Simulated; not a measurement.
**RbCl: response to strain**

RbCl is deformed so: equal xx and yy strain of -2 %. What stress and forces result, by LAPW, PAW and all-electron datasets made for the crystal?

Program: an electronic-structure code. Level of theory: DFT LDA, scalar-relativistic. These are calculated values, not measurements.

## (1) The system as given

The structure is cubic, space group Pm-3m (No. 221). The conventional cell has a = 3.742 Å, b = 3.742 Å, c = 3.742 Å, α = 90.00°, β = 90.00°, γ = 90.00°. Rb (site symmetry m-3m) is surrounded by 8 Cl at 3.24 Å. Around Cl (site symmetry m-3m) lie 8 Rb at 3.24 Å.

As a file:

```xyz
2
Lattice="3.7420 0.0000 0.0000 0.0000 3.7420 0.0000 0.0000 0.0000 3.7420" Properties=species:S:1:pos:R:3 pbc="T T T"
Rb    0.0000    0.0000    0.0000
Cl    1.8710    1.8710    1.8710
```

Atoms are numbered in the order of the input: Rb1, Cl2.

## (2) The deformed structure

Space group Pm-3m before, P4/mmm after.

## (3) LAPW, all electrons

Input file input.yaml:

```yaml
crystal:
  lattice:
    - [3.66716, 0.0, 0.0]
    - [0.0, 3.66716, 0.0]
    - [0.0, 0.0, 3.742]
  atoms:
    - { symbol: Rb, position: [0.0, 0.0, 0.0] }
    - { symbol: Cl, position: [0.5, 0.5, 0.5] }
kpoints:
  mp_grid: { grid: [7, 7, 7] }
  band_path:
    path:
      - [0.0, 0.0, 0.0]
      - [0.0, 0.5, 0.0]
      - [0.5, 0.5, 0.0]
      - [0.0, 0.0, 0.0]
      - [0.0, 0.0, 0.5]
      - [0.0, 0.5, 0.5]
      - [0.5, 0.5, 0.5]
      - [0.0, 0.0, 0.5]
      - [0.0, 0.5, 0.0]
    npoints: 5
scf:
  occupations: { method: fermi_dirac, width: 0.02 }
hamiltonian:
  xc: lda
  pseudopotentials: { kind: all_electron, lapw: { basis_error: 0.00025 } }
output:
  forces: true
  stress: true
  eigenvalues: true
```

Command:

```sh
dft run input.yaml --threads 1 --pin off --max-ram 3072MiB --backend cpu --events-out ev --progress --plain --runs-dir out
```

Standard output, cut to the lines that bear on the results:

```text
LAPW: plane waves up to 6.461 Å⁻¹, error target 2.5e-4 eV per atom; small_component_spin mean_spin; Cl in spheres of 1.568 Å, 15 of its electrons in bands, Dirac shells []; Rb in spheres of 1.630 Å, 25 of its electrons in bands, Dirac shells []
[...]
Pseudopotentials: kind: all_electron
Pseudopotential: Rb, LAPW, valence charge 25, Koelling and Harmon's equation, gaussian nucleus
Pseudopotential: Cl, LAPW, valence charge 15, Koelling and Harmon's equation, gaussian nucleus
Functional definition: SPW92
[...]
Crystal: 2 atoms, lattice volume = 50.323 Å³
Basis set: ecut = 159.05887635994873 eV, 251 PW (Γ), exchange–correlation at level 2
Bands: 24, of which v1, the nominal top of the filled ones, is band 20 counted from 1 (19 counted from 0)
Symmetry: 16 space group operations
Space group: P4/mmm (ITA 123), of the structure as read, at distance tolerance 3.7e-5 Å
k-points: 40 of 343
[...]
SCF iter   1: F=—  HF=-93553.040132 eV  |F-HF|=—  |Δ(HF+E_count)|=         —  Δρ=1.77e-2  dr2=3.63e-1  ethr=9.08e-4  ⟨swp⟩=2.6  Hψ=5747  notcnv=0
[...]
the basis was enlarged: its passes take 382.8 KiB over the memory plan, 1 of 1 planned eigensolver slots
[...]
SCF iter   8: F=-93552.734039 eV  HF=-93552.734039 eV  |F-HF|=2.36e-9  |Δ(HF+E_count)|=   1.75e-7  Δρ=4.79e-6  dr2=1.67e-8  ethr=1.31e-9  ⟨swp⟩=2.0  Hψ=2991  notcnv=0
[...]
NSCF: frozen V_eff on 41 k-points
SCF converged after 8 iterations
Free energy (F): -93552.734039 eV
[...]
E sigma→0 (E₀):  -93552.734039 eV
Fermi energy:    8.247126 eV
[...]
--- Forces (eV/Å), atoms counted from 1 ---
  atom   1  Rb     0.00000000    -0.00000000     0.00000000
  atom   2  Cl    -0.00000000    -0.00000000     0.00000000
[...]
--- Stress (GPa, compression-positive) ---
        2.698337      -0.000000      -0.000000
       -0.000000       2.698337       0.000000
       -0.000000       0.000000       1.878508
  P = ⅓ Tr σ = 2.4251 GPa (24.251 kbar)
--- Band table (eV; the first three rows and the last of 40) ---
  k-point 0: bands = ["-236.9202", "-210.9848", "-210.9848", "-210.9823", "-176.8010", "-176.7975", "-176.7975", "-90.7568", "-90.7556", "-90.7543", "-90.7537", "-90.7537", "-18.7625", "-7.1783", "-2.6253", "-2.5664", "-2.5664", "5.3592", "5.4612", "5.4612", "10.9732", "11.1522", [...]
[...]
```

Run time: 11 s. Hardware: 1 thread of Arm Neoverse V1, shared host; peak memory 0.29 GiB.

This run gives: pressure 2.43 GPa; gap 5.47 eV, indirect from R to Γ.

## (4) Frozen-core PAW

Input file input.yaml:

```yaml
crystal:
  lattice:
    - [3.66716, 0.0, 0.0]
    - [0.0, 3.66716, 0.0]
    - [0.0, 0.0, 3.742]
  atoms:
    - { symbol: Rb, position: [0.0, 0.0, 0.0] }
    - { symbol: Cl, position: [0.5, 0.5, 0.5] }
kpoints:
  mp_grid: { grid: [7, 7, 7] }
scf:
  occupations: { method: fermi_dirac, width: 0.02 }
hamiltonian:
  xc: lda
  pseudopotentials: { kind: paw }
output:
  forces: true
  stress: true
  eigenvalues: true
  efg: { contact_densities: true }
```

Command:

```sh
dft run input.yaml --threads 1 --pin off --max-ram 3072MiB --backend cpu --events-out ev --progress --plain --runs-dir out
```

Standard output, cut to the lines that bear on the results:

```text
Rb: output.efg is read without spin–orbit coupling, which moves field gradients at and beside such atoms by some per cent and up to a factor of two; PAW files take it under magnetization.noncollinear and magnetization.spin_orbit
[...]
Pseudopotentials: kind: paw
Pseudopotential: Rb, paw, valence charge 9, recommended cutoff 420 eV (normal)
Pseudopotential: Cl, paw, valence charge 7, recommended cutoff 420 eV (normal)
[... 1 set-up line as earlier in the session ...]
[...]
Crystal: 2 atoms, lattice volume = 50.323 Å³
Basis set: ecut = 420 eV, 973 PW (Γ)
Bands: 12, of which v1, the nominal top of the filled ones, is band 8 counted from 1 (7 counted from 0)
[... 2 set-up lines as earlier in the session ...]
k-points: 40 of 343
[...]
Fermi energy:    6.882265 eV
[...]
--- Forces (eV/Å), atoms counted from 1 ---
  atom   1  Rb     0.00000000     0.00000000     0.00000000
  atom   2  Cl     0.00000000    -0.00000000    -0.00000000
[...]
--- Stress (GPa, compression-positive) ---
        2.696395      -0.000000      -0.000000
       -0.000000       2.696395       0.000000
       -0.000000       0.000000       1.876430
  P = ⅓ Tr σ = 2.4231 GPa (24.231 kbar)
--- PAW observables at the nuclei: V_zz in 10²¹ V/m², potentials from the cell's mean, atoms counted from 1 ---
  atom   1  Rb V_zz =    -0.735522   η = 0.0000   by run symmetry: allowed
            electrostatic potential = -5306.928527 V   contact ρ = 360324.529186 e/Å³
  atom   2  Cl V_zz =    +0.457196   η = 0.0000   by run symmetry: allowed
            electrostatic potential = -1777.051966 V   contact ρ = 23904.048628 e/Å³
--- Band table (eV; the first three rows and the last of 40) ---
  k-point 0: bands = ["-20.1295", "-8.5481", "-3.9906", "-3.9317", "-3.9317", "3.9948", "4.0968", "4.0968", "9.6079", "9.7878", "9.8451", "15.4620"]
[...]
```

Run time: 2.7 s. Hardware: 1 thread of Arm Neoverse V1, shared host; peak memory 0.32 GiB.

This run gives: pressure 2.42 GPa; gap on the k mesh 5.50 eV (an odd mesh misses the zone boundary); Vzz Rb1 -0.74 (η = 0.00), Cl2 0.46 (η = 0.00) (10²¹ V/m²).

## (5) Datasets made for this crystal

input.yaml, as its differences from that of step 4:

```diff
@@ -14,3 +14,3 @@
   xc: lda
-  pseudopotentials: { kind: paw }
+  pseudopotentials: { kind: all_electron, datasets: crystal }
 output:
```

Command:

```sh
dft run input.yaml --threads 1 --pin off --max-ram 3072MiB --backend cpu --events-out ev --progress --plain --runs-dir out
```

Standard output, cut to the lines that bear on the results:

```text
[...]
Rb: output.efg is read without spin–orbit coupling, which moves field gradients at and beside such atoms by some per cent and up to a factor of two; PAW files take it under magnetization.noncollinear and magnetization.spin_orbit
[...]
[... 1 set-up line as earlier in the session ...]
Pseudopotential: Rb, paw, valence charge 9, recommended cutoff 300 eV (normal), Koelling and Harmon's equation, gaussian nucleus
Pseudopotential: Cl, paw, valence charge 7, recommended cutoff 300 eV (normal), Koelling and Harmon's equation, gaussian nucleus
[... 1 set-up line as earlier in the session ...]
[...]
Crystal: 2 atoms, lattice volume = 50.323 Å³
Basis set: ecut = 300 eV, 603 PW (Γ)
Bands: 12, of which v1, the nominal top of the filled ones, is band 8 counted from 1 (7 counted from 0)
[... 2 set-up lines as earlier in the session ...]
[...]
--- Forces (eV/Å), atoms counted from 1 ---
  atom   1  Rb    -0.00000000     0.00000000     0.00000000
  atom   2  Cl     0.00000000    -0.00000000    -0.00000000
[...]
--- Stress (GPa, compression-positive) ---
        2.698392      -0.000000      -0.000000
       -0.000000       2.698392       0.000000
       -0.000000       0.000000       1.878687
  P = ⅓ Tr σ = 2.4252 GPa (24.252 kbar)
--- PAW observables at the nuclei: V_zz in 10²¹ V/m², potentials from the cell's mean, atoms counted from 1 ---
  atom   1  Rb V_zz =    -0.733018   η = 0.0000   by run symmetry: allowed
            electrostatic potential = -5302.847934 V   contact ρ = 360389.903100 e/Å³
  atom   2  Cl V_zz =    +0.458464   η = 0.0000   by run symmetry: allowed
            electrostatic potential = -1773.800359 V   contact ρ = 23928.454898 e/Å³
--- Band table (eV; the first three rows and the last of 40) ---
  k-point 0: bands = ["-18.7624", "-7.1784", "-2.6253", "-2.5663", "-2.5663", "5.3592", "5.4611", "5.4611", "10.9732", "11.1522"]
[...]
```

Run time: 4.4 s. Hardware: 1 thread of Arm Neoverse V1, shared host; peak memory 0.37 GiB.

Read from it: pressure 2.43 GPa; gap on the k mesh 5.50 eV (an odd mesh misses the zone boundary); Vzz Rb1 -0.73 (η = 0.00), Cl2 0.46 (η = 0.00) (10²¹ V/m²).

## (6) Side by side

Stress (GPa, compression positive):

```tsv
method	xx	yy	zz	yz	xz	xy
LAPW	2.70	2.70	1.88	0.00	0.00	0.00
PAW	2.70	2.70	1.88	0.00	0.00	0.00
crystal datasets	2.70	2.70	1.88	0.00	0.00	0.00
```

```
          method  pressure (GPa)  gap on the k mesh (eV)  Vzz Rb1 (10²¹ V/m²)  Vzz Cl2 (10²¹ V/m²)  SCF cycles, all passes
            LAPW            2.43                    5.50                    –                    –                       8
             PAW            2.42                    5.50                -0.74                 0.46                       6
crystal datasets            2.43                    5.50                -0.73                 0.46                       7
```

## (7) Results

```
                                 quantity                                           value
                                 pressure  LAPW 2.43, PAW 2.42, crystal datasets 2.43 GPa
largest shear or deviatoric stress (LAPW)                                        0.55 GPa
```

**Reading.** The largest part of the stress beyond the pressure is 0.55 GPa in size, in the zz component; the atoms are carried along and not relaxed. No run of the undeformed cell stands beside it, so the pressure holds what the given cell had before the change. PAW: stress within 0.01 GPa of LAPW. Crystal datasets: stress within 0.01 GPa of LAPW.
